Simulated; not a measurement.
# LiHF2: the cell at several levels of theory, part 2 of 3

Plane waves. Earlier steps stand in the parts before.

## (3) Relaxation with r2SCAN+rVV10

Start: the result of step 2.

Contents of input.yaml:

```yaml
crystal:
  lattice:
    - [1.4977361764, 0.8647183846, 4.3986530682]
    - [-1.4977361764, 0.8647183846, 4.3986530682]
    - [0.0, -1.7294367693, 4.3986530682]
  atoms:
    - { symbol: Li, position: [0.0, 0.0, 0.0] }
    - { symbol: H, position: [0.5, 0.5, 0.5] }
    - { symbol: F, position: [0.4134096823, 0.4134096823, 0.4134096823] }
    - { symbol: F, position: [0.5865903177, 0.5865903177, 0.5865903177] }
kpoints:
  mp_grid: { grid: [10, 10, 10] }
hamiltonian:
  xc: r2scan
  dispersion: rvv10
scf:
  occupations: { method: fermi_dirac, width: 0.02 }
relax:
  f_tol: 0.005
  cell: {}
```

Started as:

```console
> dft run input.yaml --threads 2 --pin off --max-ram 2211MiB --backend cpu --events-out ev --progress --plain --runs-dir out
```

The program printed:

```text
Warning: RAYON_NUM_THREADS=2 ignored (pool sized by the plan → 2); use --threads N
basis.fft_grid_basis auto: the FFT boxes are laid along the combinations [[1, 0, -1], [0, 1, -1], [0, 0, 1]] of the cell's own vectors, 2.995, 2.995 and 4.726 Å long. The dense box has 25×25×40 points. Along the cell's own vectors, as sized, it would have 40×40×40, 2.56 times as many. Of the 12 symmetry operations that the crystal satisfies within crystal.symmetry.tolerance (time reversal apart; of a slab, those that keep its plane) the dense box along the cell's own vectors carries 12, and the one as laid loses 8 of those. basis.fft_grid_basis: typed keeps the cell's own vectors: state it where this run's energies or levels are differenced outside the engine with another run's, or held beside a run that keeps those vectors.
Engine: dft, aarch64-unknown-linux-gnu
Pseudopotentials: kind: paw
Pseudopotential: Li, paw, valence charge 3, recommended cutoff 500 eV (meta_gga), Li.paw
Pseudopotential: H, paw, valence charge 1, recommended cutoff 500 eV (meta_gga), H.paw
Pseudopotential: F, paw, valence charge 7, recommended cutoff 500 eV (meta_gga), F.paw
Functional definition: r2SCAN+rVV10
  parameter k0 = 0.174
  parameter k1 = 0.065
  parameter a1 = 4.9479
  exchange = r2scan_x(k0 = k0, k1 = k1, a1 = a1)
  correlation = r2scan_c + rvv10(11.95, 0.0093)
Crystal: 4 atoms, lattice volume = 34.181 Å³
Basis set: ecut = 500 eV, 863 PW (Γ), FFT grids on a1−a3, a2−a3, a3, exchange–correlation on 100×100×160 points (64 copies of the dense FFT grid, shifted against one another)
Bands: 13, of which v1, the nominal top of the filled ones, is band 9 counted from 1 (8 counted from 0)
Symmetry: 12 space group operations
Space group: R-3m (ITA 166), of the structure as read, at distance tolerance 3.2e-5 Å
k-points: 116 of 1000
Non-local potential: Li, projectors of the file, l = 0: 3, l = 1: 2, l = 2: 1
Non-local potential: H, projectors of the file, l = 0: 2, l = 1: 1
Non-local potential: F, projectors of the file, l = 0: 2, l = 1: 2, l = 2: 1
PAW form: soft (Blöchl's): semilocal exchange-correlation on the pseudo side does not see the compensation charge
rVV10 density: all electrons in the spheres
PAW frozen core: F, regenerated for the run's functional (the file was generated under x = pbe(κ = 0.804, μ = 0.2195149727645171), c = pbe(β = 0.06672455060314922))
PAW one-centre angular grid: Li, 302 points (default); XC on 327 of its mesh's 2665 points in the sphere
PAW one-centre angular grid: H, 302 points (default); XC on 160 Gauss nodes
PAW one-centre angular grid: F, 302 points (default); XC on 160 Gauss nodes
Initial density: superposition of atomic densities (neutral atoms: chi_scale 0, normalization atom), corrected by the library's trained network
Initial wavefunctions: pseudopotential atomic-orbital guess
Functional: x = r2scan, c = r2scan + rvv10(b = 11.95, C = 0.0093); τ floored in thin density (d = 2e-4 eV/Å³)
SCF iter   1: F=—  HF=-1843.753785 eV  |F-HF|=—  |Δ(HF+E_count)|=         —  Δρ=6.32e-3  dr2=9.90e-3  dr2_τ=7.93e-2  ethr=1.77e-3  ⟨swp⟩=6.0  Hψ=8124  notcnv=0
preconditioner: auto → none  [insulator: Δε(μ)=9.072 eV  Ē_g=22.303 eV  σ=0.020 eV  W_gap=1.00  n_scr=2 (ndim 8)  ℏωp=25.4 eV  f_vac=0.102  D(μ)=0.00/eV (n_scr^D=0)  ε∞_Penn≈2.3]
SCF iter   2: F=—  HF=-1843.808369 eV  |F-HF|=—  |Δ(HF+E_count)|=   5.46e-2  Δρ=3.70e-3  dr2=1.10e-3  dr2_τ=4.18e-4  ethr=5.50e-5  ⟨swp⟩=3.0  Hψ=4292  notcnv=0
SCF iter   3: F=—  HF=-1843.808599 eV  |F-HF|=—  |Δ(HF+E_count)|=   2.30e-4  Δρ=1.36e-3  dr2=2.56e-4  dr2_τ=4.74e-5  ethr=6.12e-6  ⟨swp⟩=2.0  Hψ=2639  notcnv=0
SCF iter   4: F=—  HF=-1843.808669 eV  |F-HF|=—  |Δ(HF+E_count)|=   6.99e-5  Δρ=7.52e-5  dr2=2.23e-6  dr2_τ=6.90e-7  ethr=1.42e-6  ⟨swp⟩=2.4  Hψ=2255  notcnv=0
SCF iter   5: F=—  HF=-1843.808669 eV  |F-HF|=—  |Δ(HF+E_count)|=   1.45e-7  Δρ=2.86e-5  dr2=1.05e-7  dr2_τ=2.51e-8  ethr=1.24e-8  ⟨swp⟩=2.0  Hψ=2193  notcnv=0
SCF iter   6: F=-1843.808669 eV  HF=-1843.808669 eV  |F-HF|=9.10e-9  |Δ(HF+E_count)|=   1.18e-7  Δρ=6.34e-6  dr2=4.84e-9  dr2_τ=1.31e-9  ethr=5.56e-10  ⟨swp⟩=4.0  Hψ=4757  notcnv=0
SCF 1 converged in 6 iterations: F = -1843.808669 eV  dr2 = 4.84e-9
relax step   1: F+E_penalty+E_count = -1843.80866864 eV  Δ(F+E_penalty+E_count) = +0.000e0 eV  max|allowed force component| = 1.184e-1 eV/Å  Δτ_max = 0.0000 Å  P = -2.662 GPa  Ω = 34.181 Å³  (6 SCF iters, dr2 threshold 1.00e-7 eV, accepted)
Crystal: 4 atoms, lattice volume = 33.615 Å³
Basis set: ecut = 500 eV, 861 PW (Γ), FFT grids on a1−a3, a2−a3, a3, exchange–correlation on 100×100×160 points (64 copies of the dense FFT grid, shifted against one another)
rVV10 density: all electrons in the spheres
Initial density: handed on by an earlier stage of this run
Initial wavefunctions: those handed on with the density
iter 1 solved again at ethr=3.78e-6 eV; its pass at ethr=3.10e-3 eV (dr2=6.81e-4 eV) is discarded
SCF iter   1: F=—  HF=-1843.813068 eV  |F-HF|=—  |Δ(HF+E_count)|=         —  Δρ=1.53e-3  dr2=7.13e-4  dr2_τ=4.26e-3  ethr=3.78e-6  ⟨swp⟩=1.0  Hψ=9420  notcnv=0
automatic band count: iteration 1 solves 12 bands in place of 13: the levels show a gap, and the empty bands left out lie too high to hold charge; the band table lists the bands solved (type scf.n_extra_bands for more)
preconditioner: auto → none  [insulator: Δε(μ)=9.041 eV  Ē_g=21.439 eV  σ=0.020 eV  W_gap=1.00  n_scr=2 (ndim 8)  ℏωp=25.6 eV  f_vac=0.092  D(μ)=0.00/eV (n_scr^D=0)  ε∞_Penn≈2.4]
SCF iter   2: F=—  HF=-1843.816494 eV  |F-HF|=—  |Δ(HF+E_count)|=   3.43e-3  Δρ=6.48e-4  dr2=7.48e-5  dr2_τ=1.68e-5  ethr=3.78e-6  ⟨swp⟩=2.4  Hψ=2834  notcnv=0
SCF iter   3: F=—  HF=-1843.816506 eV  |F-HF|=—  |Δ(HF+E_count)|=   1.20e-5  Δρ=2.43e-4  dr2=1.44e-5  dr2_τ=1.70e-6  ethr=4.15e-7  ⟨swp⟩=2.5  Hψ=2356  notcnv=0
SCF iter   4: F=-1843.816511 eV  HF=-1843.816511 eV  |F-HF|=7.34e-8  |Δ(HF+E_count)|=   4.09e-6  Δρ=4.46e-5  dr2=2.66e-7  dr2_τ=1.14e-7  ethr=2.22e-9  ⟨swp⟩=3.5  Hψ=6117  notcnv=0
SCF 2 converged in 4 iterations: F = -1843.816511 eV  dr2 = 2.66e-7
relax step   2: F+E_penalty+E_count = -1843.81651066 eV  Δ(F+E_penalty+E_count) = -7.842e-3 eV  max|allowed force component| = 8.122e-3 eV/Å  Δτ_max = 0.0017 Å  P = -1.642 GPa  Ω = 33.615 Å³  energy of the carried Pulay correction = +5.800e-4 eV  (4 SCF iters, dr2 threshold 4.00e-7 eV, accepted)
Crystal: 4 atoms, lattice volume = 32.422 Å³
rVV10 density: all electrons in the spheres
iter 1 solved again at ethr=2.00e-5 eV; its pass at ethr=3.10e-3 eV (dr2=3.60e-3 eV) is discarded
SCF iter   1: F=—  HF=-1843.814821 eV  |F-HF|=—  |Δ(HF+E_count)|=         —  Δρ=2.95e-3  dr2=3.59e-3  dr2_τ=2.00e-2  ethr=2.00e-5  ⟨swp⟩=1.9  Hψ=9677  notcnv=0
automatic band count: iteration 1 solves 12 bands in place of 13: the levels show a gap, and the empty bands left out lie too high to hold charge; the band table lists the bands solved (type scf.n_extra_bands for more)
preconditioner: auto → none  [insulator: Δε(μ)=9.244 eV  Ē_g=21.775 eV  σ=0.020 eV  W_gap=1.00  n_scr=2 (ndim 8)  ℏωp=26.1 eV  f_vac=0.080  D(μ)=0.00/eV (n_scr^D=0)  ε∞_Penn≈2.4]
SCF iter   2: F=—  HF=-1843.822830 eV  |F-HF|=—  |Δ(HF+E_count)|=   8.01e-3  Δρ=1.26e-3  dr2=2.98e-4  dr2_τ=5.91e-5  ethr=1.99e-5  ⟨swp⟩=3.0  Hψ=3116  notcnv=0
SCF iter   3: F=—  HF=-1843.822883 eV  |F-HF|=—  |Δ(HF+E_count)|=   5.30e-5  Δρ=4.55e-4  dr2=5.24e-5  dr2_τ=5.63e-6  ethr=1.65e-6  ⟨swp⟩=2.0  Hψ=2372  notcnv=0
SCF iter   4: F=—  HF=-1843.822898 eV  |F-HF|=—  |Δ(HF+E_count)|=   1.52e-5  Δρ=1.39e-4  dr2=2.79e-6  dr2_τ=7.27e-7  ethr=2.91e-7  ⟨swp⟩=2.5  Hψ=2511  notcnv=0
SCF iter   5: F=-1843.822899 eV  HF=-1843.822899 eV  |F-HF|=1.51e-8  |Δ(HF+E_count)|=   1.46e-6  Δρ=1.39e-5  dr2=1.70e-8  dr2_τ=6.65e-9  ethr=2.22e-9  ⟨swp⟩=4.2  Hψ=4918  notcnv=0
SCF 3 converged in 5 iterations: F = -1843.822899 eV  dr2 = 1.70e-8
relax step   3: F+E_penalty+E_count = -1843.82289943 eV  Δ(F+E_penalty+E_count) = -6.389e-3 eV  max|allowed force component| = 3.993e-2 eV/Å  Δτ_max = 0.0042 Å  P = +0.185 GPa  Ω = 32.422 Å³  energy of the carried Pulay correction = +1.859e-3 eV  (5 SCF iters, dr2 threshold 4.00e-7 eV, accepted)
Crystal: 4 atoms, lattice volume = 32.565 Å³
rVV10 density: all electrons in the spheres
iter 1 solved again at ethr=4.91e-7 eV; its pass at ethr=3.10e-3 eV (dr2=8.84e-5 eV) is discarded
SCF iter   1: F=—  HF=-1843.822521 eV  |F-HF|=—  |Δ(HF+E_count)|=         —  Δρ=7.05e-4  dr2=8.95e-5  dr2_τ=9.87e-4  ethr=4.91e-7  ⟨swp⟩=2.3  Hψ=9069  notcnv=0
automatic band count: iteration 1 solves 12 bands in place of 13: the levels show a gap, and the empty bands left out lie too high to hold charge; the band table lists the bands solved (type scf.n_extra_bands for more)
preconditioner: auto → none  [insulator: Δε(μ)=9.130 eV  Ē_g=21.632 eV  σ=0.020 eV  W_gap=1.00  n_scr=2 (ndim 8)  ℏωp=26.0 eV  f_vac=0.092  D(μ)=0.00/eV (n_scr^D=0)  ε∞_Penn≈2.4]
SCF iter   2: F=—  HF=-1843.822897 eV  |F-HF|=—  |Δ(HF+E_count)|=   3.76e-4  Δρ=3.12e-4  dr2=6.67e-6  dr2_τ=1.35e-6  ethr=4.91e-7  ⟨swp⟩=2.0  Hψ=2784  notcnv=0
SCF iter   3: F=—  HF=-1843.822899 eV  |F-HF|=—  |Δ(HF+E_count)|=   2.41e-6  Δρ=9.25e-5  dr2=6.76e-7  dr2_τ=1.47e-7  ethr=3.70e-8  ⟨swp⟩=2.0  Hψ=2045  notcnv=0
SCF iter   4: F=-1843.822899 eV  HF=-1843.822899 eV  |F-HF|=2.43e-8  |Δ(HF+E_count)|=   3.37e-7  Δρ=3.32e-5  dr2=1.01e-7  dr2_τ=2.46e-8  ethr=6.74e-10  ⟨swp⟩=4.7  Hψ=5052  notcnv=0
SCF 4 converged in 4 iterations: F = -1843.822899 eV  dr2 = 1.01e-7
relax step   4: F+E_penalty+E_count = -1843.82289939 eV  Δ(F+E_penalty+E_count) = +4.015e-8 eV  max|allowed force component| = 6.936e-3 eV/Å  Δτ_max = 0.0024 Å  P = -0.003 GPa  Ω = 32.565 Å³  energy of the carried Pulay correction = +1.701e-3 eV  (4 SCF iters, dr2 threshold 1.21e-7 eV, accepted)
Crystal: 4 atoms, lattice volume = 32.557 Å³
rVV10 density: all electrons in the spheres
iter 1 solved again at ethr=3.40e-9 eV; its pass at ethr=3.10e-3 eV (dr2=6.12e-7 eV) is discarded
SCF iter   1: F=—  HF=-1843.822909 eV  |F-HF|=—  |Δ(HF+E_count)|=         —  Δρ=6.25e-5  dr2=6.29e-7  dr2_τ=1.05e-5  ethr=3.40e-9  ⟨swp⟩=2.6  Hψ=8783  notcnv=0
automatic band count: iteration 1 solves 12 bands in place of 13: the levels show a gap, and the empty bands left out lie too high to hold charge; the band table lists the bands solved (type scf.n_extra_bands for more)
preconditioner: auto → none  [insulator: Δε(μ)=9.141 eV  Ē_g=21.646 eV  σ=0.020 eV  W_gap=1.00  n_scr=2 (ndim 8)  ℏωp=26.0 eV  f_vac=0.090  D(μ)=0.00/eV (n_scr^D=0)  ε∞_Penn≈2.4]
SCF iter   2: F=—  HF=-1843.822911 eV  |F-HF|=—  |Δ(HF+E_count)|=   2.13e-6  Δρ=2.56e-5  dr2=4.28e-8  dr2_τ=7.24e-9  ethr=3.40e-9  ⟨swp⟩=2.0  Hψ=2436  notcnv=0
SCF iter   3: F=—  HF=-1843.822911 eV  |F-HF|=—  |Δ(HF+E_count)|=   2.22e-9  Δρ=7.87e-6  dr2=4.27e-9  dr2_τ=1.07e-9  ethr=1.67e-11  ⟨swp⟩=5.0  Hψ=5405  notcnv=0
SCF iter   4: F=-1843.822911 eV  HF=-1843.822911 eV  |F-HF|=3.90e-10  |Δ(HF+E_count)|=  4.93e-10  Δρ=3.38e-6  dr2=4.26e-10  dr2_τ=1.87e-10  ethr=1.67e-11  ⟨swp⟩=4.0  Hψ=4565  notcnv=0
SCF 5 converged in 4 iterations: F = -1843.822911 eV  dr2 = 4.26e-10
relax step   5: F+E_penalty+E_count = -1843.82291110 eV  Δ(F+E_penalty+E_count) = -1.171e-5 eV  max|allowed force component| = 1.328e-4 eV/Å  Δτ_max = 0.0003 Å  P = +0.001 GPa  Ω = 32.557 Å³  energy of the carried Pulay correction = +1.711e-3 eV  (4 SCF iters, dr2 threshold 3.01e-9 eV, accepted)
Basis set: ecut = 500 eV, 861 PW (Γ), FFT grids on a1−a3, a2−a3, a3, exchange–correlation on 96×96×160 points (64 copies of the dense FFT grid, shifted against one another)
rVV10 density: all electrons in the spheres
Initial wavefunctions: pseudopotential atomic-orbital guess (no wavefunctions were taken with the density)
iter 1 solved again at ethr=5.13e-8 eV; its pass at ethr=3.10e-3 eV (dr2=9.23e-6 eV) is discarded
SCF iter   1: F=—  HF=-1843.821101 eV  |F-HF|=—  |Δ(HF+E_count)|=         —  Δρ=2.57e-4  dr2=1.94e-6  dr2_τ=6.61e-6  ethr=5.13e-8  ⟨swp⟩=3.0  Hψ=12000  notcnv=0
preconditioner: auto → none  [insulator: Δε(μ)=9.140 eV  Ē_g=22.513 eV  σ=0.020 eV  W_gap=1.00  n_scr=2 (ndim 8)  ℏωp=26.0 eV  f_vac=0.090  D(μ)=0.00/eV (n_scr^D=0)  ε∞_Penn≈2.3]
SCF iter   2: F=—  HF=-1843.821133 eV  |F-HF|=—  |Δ(HF+E_count)|=   3.19e-5  Δρ=1.25e-4  dr2=5.53e-7  dr2_τ=1.76e-6  ethr=1.08e-8  ⟨swp⟩=2.1  Hψ=2362  notcnv=0
SCF iter   3: F=—  HF=-1843.821136 eV  |F-HF|=—  |Δ(HF+E_count)|=   2.87e-6  Δρ=4.03e-5  dr2=1.57e-7  dr2_τ=9.14e-8  ethr=3.07e-9  ⟨swp⟩=2.0  Hψ=2436  notcnv=0
SCF iter   4: F=—  HF=-1843.821136 eV  |F-HF|=—  |Δ(HF+E_count)|=   7.53e-8  Δρ=2.41e-6  dr2=9.47e-10  dr2_τ=3.29e-10  ethr=8.75e-10  ⟨swp⟩=2.0  Hψ=2194  notcnv=0
SCF iter   5: F=—  HF=-1843.821136 eV  |F-HF|=—  |Δ(HF+E_count)|=  8.52e-10  Δρ=7.20e-7  dr2=3.79e-11  dr2_τ=5.81e-11  ethr=1.00e-12  ⟨swp⟩=3.3  Hψ=6461  notcnv=0
SCF iter   6: F=-1843.821136 eV  HF=-1843.821136 eV  |F-HF|=2.27e-13  |Δ(HF+E_count)|=  8.75e-11  Δρ=1.63e-7  dr2=3.44e-12  dr2_τ=1.35e-12  ethr=1.00e-12  ⟨swp⟩=4.0  Hψ=4594  notcnv=0
SCF 6 converged in 6 iterations: F = -1843.821136 eV  dr2 = 3.44e-12
relax step   6: F+E_penalty+E_count = -1843.82113568 eV  Δ(F+E_penalty+E_count) = +1.775e-3 eV  max|allowed force component| = 1.228e-3 eV/Å  Δτ_max = 0.0000 Å  P = +0.041 GPa  Ω = 32.557 Å³  stress off target by 1.05e-1 GPa  SCF on the basis re-selected at this cell (its energy is not comparable with the rows above)  (6 SCF iters)
basis re-selected at this cell: Δ(F+E_penalty+E_count) = +1.775e-3 eV, ΔP = +0.041 GPa vs the last step (what re-selecting the basis moved, of the pressure what is left beyond the Pulay correction that the steps carried, after the strain that the cell walked since its last selection, with what the two solves' SCF thresholds leave and, on support functions, any second-order correction that the steps lacked; it is no measure of the basis error at this ecutwfc). The dense FFT grid was sized anew with the basis: this SCF ran on 24×24×40 points, the steps before it on 25×25×40, so part of this shift can come from that change (see relax.cell in the input reference). This SCF's stress stands 1.05e-1 GPa from its target on what of the cell is left free (relax.cell.stress_tol is 5.00e-2 GPa) and its largest allowed force component is 1.23e-3 eV/Å (relax.f_tol is 5.00e-3 eV/Å): not within both, so this SCF does not close the relaxation
Crystal: 4 atoms, lattice volume = 32.568 Å³
rVV10 density: all electrons in the spheres
iter 1 solved again at ethr=4.58e-9 eV; its pass at ethr=3.10e-3 eV (dr2=8.25e-7 eV) is discarded
SCF iter   1: F=—  HF=-1843.821118 eV  |F-HF|=—  |Δ(HF+E_count)|=         —  Δρ=8.10e-5  dr2=8.73e-7  dr2_τ=1.07e-5  ethr=4.58e-9  ⟨swp⟩=2.0  Hψ=9255  notcnv=0
automatic band count: iteration 1 solves 12 bands in place of 13: the levels show a gap, and the empty bands left out lie too high to hold charge; the band table lists the bands solved (type scf.n_extra_bands for more)
preconditioner: auto → none  [insulator: Δε(μ)=9.137 eV  Ē_g=21.640 eV  σ=0.020 eV  W_gap=1.00  n_scr=2 (ndim 8)  ℏωp=26.0 eV  f_vac=0.090  D(μ)=0.00/eV (n_scr^D=0)  ε∞_Penn≈2.4]
SCF iter   2: F=—  HF=-1843.821123 eV  |F-HF|=—  |Δ(HF+E_count)|=   4.39e-6  Δρ=3.82e-5  dr2=9.91e-8  dr2_τ=2.20e-8  ethr=4.58e-9  ⟨swp⟩=2.0  Hψ=2436  notcnv=0
SCF iter   3: F=-1843.821123 eV  HF=-1843.821123 eV  |F-HF|=1.43e-9  |Δ(HF+E_count)|=   2.35e-8  Δρ=1.31e-5  dr2=1.44e-8  dr2_τ=3.31e-9  ethr=1.53e-10  ⟨swp⟩=4.1  Hψ=4659  notcnv=0
SCF 7 converged in 3 iterations: F = -1843.821123 eV  dr2 = 1.44e-8
relax step   7: F+E_penalty+E_count = -1843.82112263 eV  Δ(F+E_penalty+E_count) = +1.305e-5 eV  max|allowed force component| = 1.772e-4 eV/Å  Δτ_max = 0.0002 Å  P = +0.004 GPa  Ω = 32.568 Å³  energy of the carried Pulay correction = -1.698e-5 eV  (3 SCF iters, dr2 threshold 2.75e-8 eV, accepted)
rVV10 density: all electrons in the spheres
iter 1 solved again at ethr=3.81e-8 eV; its pass at ethr=3.10e-3 eV (dr2=6.87e-6 eV) is discarded
SCF iter   1: F=—  HF=-1843.821140 eV  |F-HF|=—  |Δ(HF+E_count)|=         —  Δρ=1.26e-5  dr2=1.41e-8  dr2_τ=3.26e-9  ethr=3.81e-8  ⟨swp⟩=3.0  Hψ=12046  notcnv=0
preconditioner: auto → none  [insulator: Δε(μ)=9.138 eV  Ē_g=22.509 eV  σ=0.020 eV  W_gap=1.00  n_scr=2 (ndim 8)  ℏωp=26.0 eV  f_vac=0.090  D(μ)=0.00/eV (n_scr^D=0)  ε∞_Penn≈2.3]
SCF iter   2: F=—  HF=-1843.821139 eV  |F-HF|=—  |Δ(HF+E_count)|=   8.94e-7  Δρ=5.84e-6  dr2=1.99e-9  dr2_τ=8.55e-10  ethr=7.83e-11  ⟨swp⟩=2.7  Hψ=2541  notcnv=0
SCF iter   3: F=—  HF=-1843.821139 eV  |F-HF|=—  |Δ(HF+E_count)|=   1.38e-9  Δρ=2.23e-6  dr2=3.49e-10  dr2_τ=1.28e-10  ethr=1.11e-11  ⟨swp⟩=2.7  Hψ=2648  notcnv=0
SCF iter   4: F=-1843.821139 eV  HF=-1843.821139 eV  |F-HF|=9.09e-13  |Δ(HF+E_count)|=  2.62e-10  Δρ=1.73e-7  dr2=2.51e-12  dr2_τ=1.05e-12  ethr=1.00e-12  ⟨swp⟩=2.8  Hψ=5854  notcnv=0
SCF 8 converged in 4 iterations: F = -1843.821139 eV  dr2 = 2.51e-12
relax step   8: F+E_penalty+E_count = -1843.82113861 eV  Δ(F+E_penalty+E_count) = -1.598e-5 eV  max|allowed force component| = 2.200e-4 eV/Å  Δτ_max = 0.0000 Å  P = +0.003 GPa  Ω = 32.568 Å³  stress off target by 1.23e-2 GPa  SCF on the basis re-selected at this cell (its energy is not comparable with the rows above)  (4 SCF iters)
basis re-selected at this cell: Δ(F+E_penalty+E_count) = -1.598e-5 eV, ΔP = -0.001 GPa vs the last step (what re-selecting the basis moved, of the pressure what is left beyond the Pulay correction that the steps carried, after the strain that the cell walked since its last selection, with what the two solves' SCF thresholds leave and, on support functions, any second-order correction that the steps lacked; it is no measure of the basis error at this ecutwfc). This SCF's stress stands 1.23e-2 GPa from its target on what of the cell is left free (relax.cell.stress_tol is 5.00e-2 GPa) and its largest allowed force component is 2.20e-4 eV/Å (relax.f_tol is 5.00e-3 eV/Å): within both
SCF converged after 4 iterations
Free energy (F): -1843.821139 eV
Harris-Foulkes:  -1843.821139 eV  (|F-HF|=9.09e-13)
Internal energy: -1843.821139 eV  (E = F + TS)
E sigma→0 (E₀):  -1843.821139 eV
Fermi energy:    3.165518 eV
--- Per-component energies (eV) ---
  E_band       = -214.856157
  E_kinetic    = 453.337294
  E_local      = -1356.487551  (includes V_loc(G=0)·N_el)
  E_nonlocal   = 114.078711
  E_hartree    = 486.140829
  E_xc         = -177.854432
  E_vxc        = -261.350395  (∫ρ·V_xc dr)
  E_paw        = -428.853439  (= ΣΔE_a)
  E_vpaw       = -155.981890  (= ΣTr[D̂ρ^β])
  E_aug_tail   = 0.001098  (compensation charges beyond the density's cutoff)
  E_vtau       = 19.264937  (kinetic-family band-sum trace: ∫τ·v_τ [+ j·A + Jᵃ·Aᵃ] dr)
  E_ewald      = -934.120865
  E_core_change = -0.062783  (= ΣΔE_core)
  E_smearing   = -0.000000  (= −TS)
  E_closure    = 0.000000  (closes the sum)
  Σ components = -1843.821139   (vs F -1843.821139, Δ=0.00e0)
--- Forces (eV/Å), atoms counted from 1 ---
  atom   1  Li    -0.00000000     0.00000000    -0.00000000
  atom   2  H     -0.00000000     0.00000000     0.00000000
  atom   3  F      0.00000000     0.00000000    -0.00022001
  atom   4  F     -0.00000000    -0.00000000     0.00022001
  max |Σ_I F_I| component: 5.78e-19 eV/Å
--- Stress (GPa, compression-positive) ---
       -0.002162       0.000000      -0.000000
        0.000000      -0.002162      -0.000000
       -0.000000      -0.000000       0.012343
  P = ⅓ Tr σ = 0.0027 GPa (0.027 kbar)
--- Relaxed structure (6 steps of the walk, 6 accepted, 2 SCFs on fresh bases) ---
  F+E_penalty+E_count = -1843.82113861 eV   max|allowed force component| = 2.200e-4 eV/Å   (the final SCF, on the basis selected at the relaxed cell)
  cell:  # Å, volume = 32.5684 Å³
    - [1.4677011237378943, 0.8473776388634526, 4.364458772427193]
    - [-1.4677011237378943, 0.8473776388634526, 4.364458772427193]
    - [-4.529831073834548e-18, -1.6947552777765165, 4.364458772417561]
  atoms:
    - { symbol: Li, position: [-4.1080839811003105e-21, -4.1080839811001014e-21, -4.108083981238009e-21] }
    - { symbol: H, position: [0.5000000000000001, 0.5000000000000001, 0.49999999999999994] }
    - { symbol: F, position: [0.4133992834873834, 0.4133992834873834, 0.4133992834873834] }
    - { symbol: F, position: [0.5866007165126167, 0.5866007165126167, 0.5866007165126168] }
```

It took 52 s on 2 threads of Arm Neoverse N1, shared host; peak memory 0.48 GiB.

The steps:

```
step  energy change (meV/atom)  largest force (eV/Å)  pressure (GPa)  volume (Å³/atom)
   1                       0.0                0.1184           -2.66             8.545
   2                      -2.0                0.0081           -1.64             8.404
   3                      -3.6                0.0399            0.19             8.106
   4                      -3.6                0.0069            0.00             8.141
   5                      -3.6                0.0001            0.00             8.139
   6                      -3.1                0.0012            0.04             8.139
   7                      -3.1                0.0002            0.00             8.142
   8                      -3.1                0.0002            0.00             8.142
```

Step 6 solves the same cell on a plane-wave basis chosen anew, so the energy can jump there without a move.

The table lists every geometry solved, with passes on a fresh basis, whose energies don't compare exactly with the rows above.

|  | before | after | change |
| --- | --- | --- | --- |
| a (Å) | 2.995 | 2.935 | -2.01 % |
| c (Å) | 13.196 | 13.093 | -0.78 % |
| volume (Å³/atom) | 8.545 | 8.142 | -4.72 % |
| shortest distance (Å) | 1.143 | 1.134 | -0.77 % |
| space group | R-3m | R-3m | same |

(Continued in part 3 of 3.)
